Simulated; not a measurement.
# Ho3PRu: a trial structure relaxed, part 2 of 2

The task: take a trial cell of Ho3PRu to zero force and stress.

DFT PBE, scalar-relativistic, plane waves, PAW; 4f electrons in the core of a trivalent norm-conserving potential. Earlier steps stand in the parts before.

## (4) Spin check on a coarse mesh

input.yaml

```yaml
crystal:
  lattice:
    - [5.1718899018, 0.0, 0.0]
    - [0.0, 5.1718899018, 0.0]
    - [0.0, 0.0, 5.1718899018]
  atoms:
    - { symbol: Ho, position: [0.5, 0.0, 0.0] }
    - { symbol: Ho, position: [0.0, 0.5, 0.0] }
    - { symbol: Ho, position: [0.0, 0.0, 0.5] }
    - { symbol: P, position: [0.5, 0.5, 0.5] }
    - { symbol: Ru, position: [0.0, 0.0, 0.0], spin: 1.0 }
basis:
  ecutwfc: 690
kpoints:
  mp_grid: { grid: [4, 4, 4] }
hamiltonian:
  xc: pbe
  pseudopotentials:
    kind: paw
    paw: { Ho: "pseudopotentials/pbe/nc/lanthanide_3plus/Ho.nc.paw" }
scf:
  occupations: { method: gaussian, width: 0.1 }
  lower_state_search: "off"
output:
  forces: true
  stress: true
  eigenvalues: true
  populations: true
magnetization:
  spin_polarized: true
```

Started as:

```
> dft run input.yaml --threads 1 --pin off --max-ram 2560MiB --backend cpu --events-out ev --progress --plain --runs-dir out
```

Standard output:

```text
[... 54 lines left out ...]
SCF 1 converged in 17 iterations: F = -10238.938173 eV  dr2 = 1.15e-10
SCF converged after 17 iterations
Magnetization: -0.0000 μB (27.0000 up, 27.0000 down)
Absolute magnetization: 0.0000 μB (∫|ρ↑−ρ↓|, with the PAW one-centre terms)
Spin contamination: 0.0000 ħ² per cell (⟨S²⟩ above its minimum at these occupations)
Per-site moments (μB) at R_I (Å): [(-2.9733893066463397e-6, 1.0667022922462501), (-2.973389306593477e-6, 1.0667022922462501), (-2.9733893066099384e-6, 1.0667022922462501), (2.9539046120661495e-6, 1.5085448487091155), (3.9590717007222135e-6, 1.0667022922462501)]
Free energy (F): -10238.938173 eV
Harris-Foulkes:  -10238.938173 eV  (|F-HF|=5.82e-11)
Internal energy: -10238.907209 eV  (E = F + TS)
E sigma→0 (E₀):  -10238.922691 eV
Entropy (-TS):   -0.030964 eV (-6.193 meV/atom)
Fermi energy:    9.888637 eV
--- Per-component energies (eV) ---
  E_band       = -656.645688
  E_kinetic    = 1476.071056
  E_local      = -5048.449054  (includes V_loc(G=0)·N_el)
  E_nonlocal   = 423.845537
  E_hartree    = 1818.299669
  E_xc         = -1156.480906
  E_vxc        = -911.293350  (∫ρ·V_xc dr)
  E_paw        = -4032.516969  (= ΣΔE_a)
  E_vpaw       = -233.419556  (= ΣTr[D̂ρ^β])
  E_aug_tail   = 0.000043  (compensation charges beyond the density's cutoff)
  E_ewald      = -3719.676584
  E_smearing   = -0.030964  (= −TS)
  E_closure    = 0.000000  (closes the sum)
  Σ components = -10238.938173   (vs F -10238.938173, Δ=0.00e0)
--- Forces (eV/Å), atoms counted from 1 ---
  atom   1  Ho    -0.00000000    -0.00000000    -0.00000000
  atom   2  Ho     0.00000000     0.00000000    -0.00000000
  atom   3  Ho     0.00000000     0.00000000     0.00000000
  atom   4  P      0.00000000     0.00000000     0.00000000
  atom   5  Ru    -0.00000000     0.00000000     0.00000000
  max |Σ_I F_I| component: 1.59e-29 eV/Å
--- Stress (GPa, compression-positive) ---
        0.056765       0.000000       0.000000
       -0.000000       0.056765      -0.000000
        0.000000       0.000000       0.056765
  P = ⅓ Tr σ = 0.0568 GPa (0.568 kbar)
--- Band table (eV; the first three rows and the last of 20) ---
  k-point 0 ↑: bands = ["-61.8460", "-39.5464", "-39.5204", "-39.5204", "-32.0191", "-32.0191", "-32.0191", "-14.4987", "-14.4987", "-14.4987", "-14.3736", "-14.3736", "-14.3736", "-14.1884", "-14.1884", "-14.1884", "0.5519", "5.6470", "6.4513", "6.4513", "6.4513", "6.7504", "6.7504", "8.5206", "8.5206", "8.5206", "9.2631", "9.2631", "9.8429", "12.0816", "12.0816", "12.0816", "13.7772"]
  k-point 1 ↑: bands = ["-61.8459", "-39.5447", "-39.5271", "-39.5204", "-32.0191", "-32.0191", "-32.0030", "-14.4860", "-14.4786", "-14.4786", "-14.3828", "-14.3828", "-14.3758", "-14.2797", "-14.2028", "-14.2028", "0.6571", "5.6592", "6.4910", "6.6946", "6.6946", "6.7810", "7.3546", "7.7497", "8.5302", "8.5302", "9.6930", "9.8889", "10.7590", "11.6086", "11.6086", "11.9523", "12.8655"]
  k-point 2 ↑: bands = ["-61.8458", "-39.5392", "-39.5377", "-39.5204", "-32.0191", "-32.0191", "-31.9869", "-14.4477", "-14.4477", "-14.4257", "-14.4175", "-14.4022", "-14.4022", "-14.3779", "-14.2176", "-14.2176", "0.7700", "5.4568", "6.5321", "6.8091", "6.9455", "6.9455", "7.4575", "8.7322", "8.7322", "9.1835", "9.3654", "10.4211", "10.5882", "10.5882", "11.6417", "11.8123", "11.8884"]
  k-point 9 ↓: bands = ["-61.8455", "-39.5391", "-39.5391", "-39.5391", "-31.9868", "-31.9868", "-31.9868", "-14.6347", "-14.5357", "-14.5357", "-14.5357", "-14.3041", "-14.3041", "-14.2726", "-14.2726", "-14.2726", "0.8324", "7.4161", "7.4161", "7.4161", "7.9876", "7.9876", "7.9876", "8.7673", "8.7673", "8.7673", "9.0937", "9.0937", "10.1679", "11.0459", "11.3643", "11.3643", "11.3643"]
--- Löwdin populations: 5 sites ---
  site symbol       q [e]    m [muB]
     0     Ho     10.6648    -0.0000
     1     Ho     10.6648    -0.0000
     2     Ho     10.6648    -0.0000
     3      P      5.5670     0.0000
     4     Ru     16.2786     0.0000
  spilling = 0.002965 (of n_electrons = 54.000000)
```

Wall time 59 s (1 thread of Intel Xeon at 2.50GHz (Skylake/Cascade Lake), shared host); peak memory 0.58 GiB.

Per atom:

| atom | Löwdin electrons |
| --- | --- |
| Ho1 | 10.66 |
| Ho2 | 10.66 |
| Ho3 | 10.66 |
| P4 | 5.57 |
| Ru5 | 16.28 |

The Löwdin counts miss 0.16 of the 54 electrons, which the atomic orbitals do not span, so they are no charges.

The same cell is solved with trial moments on Ru. The largest site moment that stays is 0.00 μB and the cell's total 0.00 μB. The workflow keeps spin only above 0.25 μB on a site, so the next run goes without spin.

## (5) Full relaxation

The end of the coarse run is made exact in the group found at a tolerance of 0.06 Å and reduced to its primitive cell.

input.yaml: that of step 4 with these lines changed.

```diff
@@ -10,3 +10,3 @@
     - { symbol: P, position: [0.5, 0.5, 0.5] }
-    - { symbol: Ru, position: [0.0, 0.0, 0.0], spin: 1.0 }
+    - { symbol: Ru, position: [0.0, 0.0, 0.0] }
 basis:
@@ -14,3 +14,3 @@
 kpoints:
-  mp_grid: { grid: [4, 4, 4] }
+  mp_grid: { grid: [8, 8, 8] }
 hamiltonian:
@@ -22,3 +22,2 @@
   occupations: { method: gaussian, width: 0.1 }
-  lower_state_search: "off"
 output:
@@ -27,4 +26,6 @@
   eigenvalues: true
-  populations: true
-magnetization:
-  spin_polarized: true
+relax:
+  adjacent_minimum: "off"
+  f_tol: 0.01
+  max_steps: 80
+  cell: { stress_tol: 0.05 }
```

Started as:

```
> dft run input.yaml --threads 1 --pin off --max-ram 2560MiB --backend cpu --events-out ev --progress --plain --runs-dir out
```

Standard output:

```text
Warning: RAYON_NUM_THREADS=1 ignored (pool sized by the plan → 1); use --threads N
Ho: read from a norm-conserving record beside PAW files; such a site has no one-centre terms, and under a hybrid no exact exchange with its core (scaled_semilocal), whatever hamiltonian.pseudopotentials.frozen_core_exchange says
[... 10 set-up lines as earlier in the session ...]
Crystal: 5 atoms, lattice volume = 138.340 Å³
Basis set: ecut = 690 eV, 5695 PW (Γ), exchange–correlation on 90×90×90 points (8 copies of the dense FFT grid, shifted against one another)
Bands: 33, of which v1, the nominal top of the filled ones, is band 27 counted from 1 (26 counted from 0)
[... 1 set-up line as earlier in the session ...]
Space group: Pm-3m (ITA 221), of the structure as read, at distance tolerance 5.2e-5 Å
k-points: 35 of 512
[... 9 set-up lines as earlier in the session ...]
SCF iter   1: F=—  HF=-10240.828276 eV  |F-HF|=—  |Δ(HF+E_count)|=         —  Δρ=7.29e-2  dr2=8.76e0  ethr=3.10e-3  ⟨swp⟩=7.5  Hψ=4836  notcnv=0
preconditioner: auto → Kerker (q_TF=auto, 2.332 Å⁻¹)  [metal: Δε(μ)=0.005 eV  Ē_g=4.056 eV  σ=0.100 eV  W_gap=0.03  n_scr=26 (ndim 8)  ℏωp=14.8 eV  f_vac=0.000  D(μ)=4.79/eV (n_scr^D=32)]
SCF iter   2: F=—  HF=-10239.502578 eV  |F-HF|=—  |Δ(HF+E_count)|=    1.33e0  Δρ=2.90e-2  dr2=3.61e0  ethr=3.10e-3  ⟨swp⟩=3.9  Hψ=3026  notcnv=0  defer=14
SCF iter   3: F=—  HF=-10239.154803 eV  |F-HF|=—  |Δ(HF+E_count)|=   3.48e-1  Δρ=1.65e-2  dr2=9.51e-1  ethr=3.10e-3  ⟨swp⟩=2.4  Hψ=1680  notcnv=0  defer=15
SCF iter   4: F=—  HF=-10238.947534 eV  |F-HF|=—  |Δ(HF+E_count)|=   2.07e-1  Δρ=4.67e-3  dr2=5.35e-2  ethr=1.76e-3  ⟨swp⟩=3.7  Hψ=2336  notcnv=0  defer=17
SCF iter   5: F=—  HF=-10238.943071 eV  |F-HF|=—  |Δ(HF+E_count)|=   4.46e-3  Δρ=1.15e-3  dr2=3.23e-3  ethr=9.90e-5  ⟨swp⟩=2.1  Hψ=1605  notcnv=0  defer=17
SCF iter   6: F=—  HF=-10238.942667 eV  |F-HF|=—  |Δ(HF+E_count)|=   4.04e-4  Δρ=3.47e-4  dr2=2.50e-4  ethr=5.99e-6  ⟨swp⟩=2.2  Hψ=1867  notcnv=0  defer=17
SCF iter   7: F=—  HF=-10238.942699 eV  |F-HF|=—  |Δ(HF+E_count)|=   3.16e-5  Δρ=6.27e-5  dr2=6.27e-6  ethr=4.64e-7  ⟨swp⟩=2.4  Hψ=1771  notcnv=0  defer=17
SCF iter   8: F=—  HF=-10238.942643 eV  |F-HF|=—  |Δ(HF+E_count)|=   5.61e-5  Δρ=2.07e-5  dr2=8.88e-7  ethr=1.16e-8  ⟨swp⟩=2.5  Hψ=2100  notcnv=0  defer=17
SCF iter   9: F=-10238.942643 eV  HF=-10238.942643 eV  |F-HF|=2.47e-8  |Δ(HF+E_count)|=   1.07e-7  Δρ=4.48e-6  dr2=3.99e-8  ethr=1.85e-10  ⟨swp⟩=13.5  Hψ=7866  notcnv=0
SCF 1 converged in 9 iterations: F = -10238.942643 eV  dr2 = 3.99e-8
relax step   1: F+E_penalty+E_count = -10238.94264274 eV  Δ(F+E_penalty+E_count) = +0.000e0 eV  max|allowed force component| = 7.862e-30 eV/Å  Δτ_max = 0.0000 Å  P = -0.129 GPa  Ω = 138.340 Å³  (9 SCF iters, dr2 threshold 1.00e-7 eV, accepted)
Crystal: 5 atoms, lattice volume = 137.938 Å³
[... 2 set-up lines as earlier in the session ...]
iter 1 solved again at ethr=2.44e-7 eV; its pass at ethr=3.10e-3 eV (dr2=1.32e-4 eV) is discarded
SCF iter   1: F=—  HF=-10238.942863 eV  |F-HF|=—  |Δ(HF+E_count)|=         —  Δρ=1.61e-4  dr2=1.15e-4  ethr=2.44e-7  ⟨swp⟩=3.3  Hψ=7379  notcnv=0
preconditioner: auto → Kerker (q_TF=auto, 2.334 Å⁻¹)  [metal: Δε(μ)=0.010 eV  Ē_g=4.274 eV  σ=0.100 eV  W_gap=0.05  n_scr=26 (ndim 8)  ℏωp=14.8 eV  f_vac=0.000  D(μ)=4.80/eV (n_scr^D=32)]
SCF iter   2: F=—  HF=-10238.942843 eV  |F-HF|=—  |Δ(HF+E_count)|=   2.05e-5  Δρ=8.07e-5  dr2=3.05e-5  ethr=2.12e-7  ⟨swp⟩=2.0  Hψ=1310  notcnv=0
SCF iter   3: F=—  HF=-10238.942772 eV  |F-HF|=—  |Δ(HF+E_count)|=   7.12e-5  Δρ=3.78e-5  dr2=3.19e-6  ethr=5.64e-8  ⟨swp⟩=2.1  Hψ=1461  notcnv=0
SCF iter   4: F=—  HF=-10238.942771 eV  |F-HF|=—  |Δ(HF+E_count)|=   3.53e-7  Δρ=3.72e-5  dr2=4.15e-6  ethr=5.91e-9  ⟨swp⟩=2.1  Hψ=1980  notcnv=0
SCF iter   5: F=—  HF=-10238.942771 eV  |F-HF|=—  |Δ(HF+E_count)|=   5.09e-7  Δρ=6.07e-6  dr2=5.26e-8  ethr=5.91e-9  ⟨swp⟩=2.0  Hψ=1438  notcnv=0
SCF iter   6: F=-10238.942771 eV  HF=-10238.942771 eV  |F-HF|=6.66e-10  |Δ(HF+E_count)|=   7.88e-9  Δρ=1.30e-6  dr2=2.29e-9  ethr=7.70e-11  ⟨swp⟩=8.0  Hψ=5608  notcnv=0
SCF 2 converged in 6 iterations: F = -10238.942771 eV  dr2 = 2.29e-9
relax step   2: F+E_penalty+E_count = -10238.94277094 eV  Δ(F+E_penalty+E_count) = -1.282e-4 eV  max|allowed force component| = 5.062e-30 eV/Å  Δτ_max = 0.0000 Å  P = +0.040 GPa  Ω = 137.938 Å³  energy of the carried Pulay correction = +1.583e-5 eV  (6 SCF iters, dr2 threshold 4.16e-8 eV, accepted)
Initial wavefunctions: pseudopotential atomic-orbital guess (no wavefunctions were taken with the density)
iter 1 solved again at ethr=3.85e-7 eV; its pass at ethr=3.10e-3 eV (dr2=2.08e-4 eV) is discarded
SCF iter   1: F=—  HF=-10238.942824 eV  |F-HF|=—  |Δ(HF+E_count)|=         —  Δρ=3.17e-6  dr2=8.31e-9  ethr=3.85e-7  ⟨swp⟩=4.8  Hψ=9493  notcnv=0
eigensolver tolerance schedule: the retry pair's looser diagonalisation over-reported the residual by 24983.71 of it (diagonalisation noise at an unbounded share of the residual, at the tolerance the schedule requests for it); recorded, not acted on — ethr = c·dr2/N_el stays at c = 1.0e-1
preconditioner: auto → Kerker (q_TF=auto, 2.334 Å⁻¹)  [metal: Δε(μ)=0.009 eV  Ē_g=4.275 eV  σ=0.100 eV  W_gap=0.05  n_scr=26 (ndim 8)  ℏωp=14.8 eV  f_vac=0.000  D(μ)=4.79/eV (n_scr^D=32)]
SCF iter   2: F=—  HF=-10238.942753 eV  |F-HF|=—  |Δ(HF+E_count)|=   7.07e-5  Δρ=1.43e-6  dr2=2.74e-9  ethr=1.54e-11  ⟨swp⟩=5.7  Hψ=3904  notcnv=0
SCF iter   3: F=—  HF=-10238.942753 eV  |F-HF|=—  |Δ(HF+E_count)|=  2.09e-10  Δρ=8.57e-7  dr2=8.19e-10  ethr=5.08e-12  ⟨swp⟩=2.1  Hψ=1441  notcnv=0
SCF iter   4: F=—  HF=-10238.942753 eV  |F-HF|=—  |Δ(HF+E_count)|=  2.86e-10  Δρ=4.26e-7  dr2=3.33e-10  ethr=1.52e-12  ⟨swp⟩=2.3  Hψ=1673  notcnv=0
SCF iter   5: F=-10238.942753 eV  HF=-10238.942753 eV  |F-HF|=2.36e-11  |Δ(HF+E_count)|=  9.46e-11  Δρ=1.42e-7  dr2=4.26e-11  ethr=1.00e-12  ⟨swp⟩=10.1  Hψ=6571  notcnv=0
SCF 3 converged in 5 iterations: F = -10238.942753 eV  dr2 = 4.26e-11
relax step   3: F+E_penalty+E_count = -10238.94275339 eV  Δ(F+E_penalty+E_count) = +1.755e-5 eV  max|allowed force component| = 2.051e-30 eV/Å  Δτ_max = 0.0000 Å  P = +0.039 GPa  Ω = 137.938 Å³  stress off target by 3.95e-2 GPa  SCF on the basis re-selected at this cell (its energy is not comparable with the rows above)  (5 SCF iters)
basis re-selected at this cell: Δ(F+E_penalty+E_count) = +1.755e-5 eV, ΔP = -0.000 GPa vs the last step (what re-selecting the basis moved, of the pressure what is left beyond the Pulay correction that the steps carried, after the strain that the cell walked since its last selection, with what the two solves' SCF thresholds leave and, on support functions, any second-order correction that the steps lacked; it is no measure of the basis error at this ecutwfc). This SCF's stress stands 3.95e-2 GPa from its target on what of the cell is left free (relax.cell.stress_tol is 5.00e-2 GPa) and its largest allowed force component is 2.05e-30 eV/Å (relax.f_tol is 1.00e-2 eV/Å): within both
SCF converged after 5 iterations
Free energy (F): -10238.942753 eV
Harris-Foulkes:  -10238.942753 eV  (|F-HF|=2.36e-11)
Internal energy: -10238.918801 eV  (E = F + TS)
E sigma→0 (E₀):  -10238.930777 eV
Entropy (-TS):   -0.023952 eV (-4.790 meV/atom)
Fermi energy:    9.993524 eV
--- Per-component energies (eV) ---
  E_band       = -654.644715
  E_kinetic    = 1476.311113
  E_local      = -5043.267798  (includes V_loc(G=0)·N_el)
  E_nonlocal   = 423.673638
  E_hartree    = 1816.723458
  E_xc         = -1156.625763
  E_vxc        = -911.496995  (∫ρ·V_xc dr)
  E_paw        = -4032.445886  (= ΣΔE_a)
  E_vpaw       = -233.311303  (= ΣTr[D̂ρ^β])
  E_aug_tail   = 0.000044  (compensation charges beyond the density's cutoff)
  E_ewald      = -3723.287607
  E_smearing   = -0.023952  (= −TS)
  E_closure    = 0.000000  (closes the sum)
  Σ components = -10238.942753   (vs F -10238.942753, Δ=0.00e0)
--- Forces (eV/Å), atoms counted from 1 ---
  atom   1  Ho    -0.00000000     0.00000000     0.00000000
  atom   2  Ho    -0.00000000     0.00000000     0.00000000
  atom   3  Ho     0.00000000    -0.00000000    -0.00000000
  atom   4  P      0.00000000    -0.00000000     0.00000000
  atom   5  Ru     0.00000000     0.00000000     0.00000000
  max |Σ_I F_I| component: 3.55e-30 eV/Å
--- Stress (GPa, compression-positive) ---
        0.039464      -0.000000       0.000000
       -0.000000       0.039464      -0.000000
        0.000000      -0.000000       0.039464
  P = ⅓ Tr σ = 0.0395 GPa (0.395 kbar)
--- Band table (eV; the first three rows and the last of 35) ---
  k-point 0: bands = ["-61.8507", "-39.4832", "-39.4569", "-39.4569", "-32.0212", "-32.0212", "-32.0212", "-14.4399", "-14.4399", "-14.4399", "-14.3150", "-14.3150", "-14.3150", "-14.1229", "-14.1229", "-14.1229", "0.5666", "5.6928", "6.4724", "6.4724", "6.4724", "6.7699", "6.7699", "8.5422", "8.5422", "8.5422", "9.2964", "9.2964", "9.8875", "12.1216", "12.1216", "12.1216", "13.8360"]
  k-point 1: bands = ["-61.8506", "-39.4828", "-39.4588", "-39.4569", "-32.0212", "-32.0212", "-32.0164", "-14.4371", "-14.4345", "-14.4345", "-14.3173", "-14.3173", "-14.3157", "-14.1492", "-14.1271", "-14.1271", "0.5968", "5.7289", "6.4839", "6.5420", "6.5420", "6.7791", "6.9024", "8.1511", "8.5345", "8.5345", "9.4077", "9.6336", "10.1688", "12.0854", "12.0886", "12.0886", "13.3633"]
  k-point 2: bands = ["-61.8506", "-39.4816", "-39.4637", "-39.4569", "-32.0212", "-32.0212", "-32.0049", "-14.4268", "-14.4196", "-14.4196", "-14.3243", "-14.3243", "-14.3172", "-14.2157", "-14.1373", "-14.1373", "0.6722", "5.6993", "6.5120", "6.7159", "6.7159", "6.8002", "7.3787", "7.7777", "8.5513", "8.5513", "9.7280", "9.9295", "10.8001", "11.6545", "11.6545", "11.9935", "12.9192"]
  k-point 34: bands = ["-61.8501", "-39.4760", "-39.4760", "-39.4760", "-31.9884", "-31.9884", "-31.9884", "-14.5725", "-14.4791", "-14.4791", "-14.4791", "-14.2387", "-14.2387", "-14.2129", "-14.2129", "-14.2129", "0.8476", "7.4379", "7.4379", "7.4379", "8.0312", "8.0312", "8.0312", "8.7834", "8.7834", "8.7834", "9.1138", "9.1138", "10.2316", "11.0911", "11.4114", "11.4114", "11.4114"]
--- Relaxed structure (2 steps of the walk, 2 accepted, 1 SCFs on fresh bases) ---
  F+E_penalty+E_count = -10238.94275339 eV   max|allowed force component| = 2.051e-30 eV/Å   (the final SCF, on the basis selected at the relaxed cell)
  cell:  # Å, volume = 137.9379 Å³
    - [5.166873955117909, -1.1234591342258874e-34, 6.419766481290785e-35]
    - [-8.024708101613482e-35, 5.166873955117909, -1.6049416203226962e-35]
    - [4.81482486096809e-35, -1.6049416203226962e-35, 5.166873955117909]
  atoms:
    - { symbol: Ho, position: [0.5, -3.612320429049856e-37, 1.1637005409019616e-37] }
    - { symbol: Ho, position: [4.034161875126841e-36, 0.5, 6.788253155261515e-38] }
    - { symbol: Ho, position: [4.034161875126839e-36, -5.066946105177335e-37, 0.5] }
    - { symbol: P, position: [0.5, 0.5, 0.5] }
    - { symbol: Ru, position: [2.4825611539242087e-36, -5.188164911521294e-37, -1.260675585977137e-37] }
```

Run time: 2.7 min. Hardware: 1 thread of Intel Xeon at 2.50GHz (Skylake/Cascade Lake), shared host; peak memory 0.62 GiB.

Step by step:

```
step  E - E(step 1) (eV/cell)  largest force component (eV/Å)  pressure (GPa)  volume (Å³)
   1                   0.0000                          0.0000           -0.13       138.34
   2                  -0.0001                          0.0000            0.04       137.94
   3                  -0.0001                          0.0000            0.04       137.94
```

Step 1 is the start. Step 3 repeats the geometry before it on a plane-wave basis chosen anew for that cell, so its energy need not be comparable with the rows above.

|  | before | after | change |
| --- | --- | --- | --- |
| a (Å) | 5.172 | 5.167 | -0.1 % |
| b (Å) | 5.172 | 5.167 | -0.1 % |
| c (Å) | 5.172 | 5.167 | -0.1 % |
| volume (Å³/atom) | 27.67 | 27.59 | -0.3 % |
| shortest distance (Å) | 2.586 | 2.583 | -0.1 % |
| space group (0.01 Å) | Pm-3m | Pm-3m | same |

Forces and stress were held to the start's 48 operations: a distortion of lower symmetry was not tested.

## (6) What came out

This closing draws on all 2 parts. Changes of volume or cell count from the first structure of part 1.

| quantity | value |
| --- | --- |
| symmetry at the end (tolerance 0.05 Å) | space group Pm-3m (No. 221) |
| conventional cell | a = 5.167 Å, b = 5.167 Å, c = 5.167 Å, α = 90.00°, β = 90.00°, γ = 90.00° |
| volume | 27.59 Å³/atom |
| energy over the elements, black P | -0.09 eV/atom |
| gap on the mesh | none (metal) |

What this shows: The space group Pm-3m (No. 221) is kept, and the volume per atom grows by 44.2 % from the first guess. A negative formation energy is needed for stability but isn't enough; other structures and compounds were not set against it here. No finished test with a distortion of lower symmetry is shown, so the end may be a saddle point. Spin-orbit coupling is left out for Ho. The lanthanide's 4f electrons sit in the core of its potential, so it is trivalent by construction and shows no f bands or moments. Other magnetic orders were not searched.

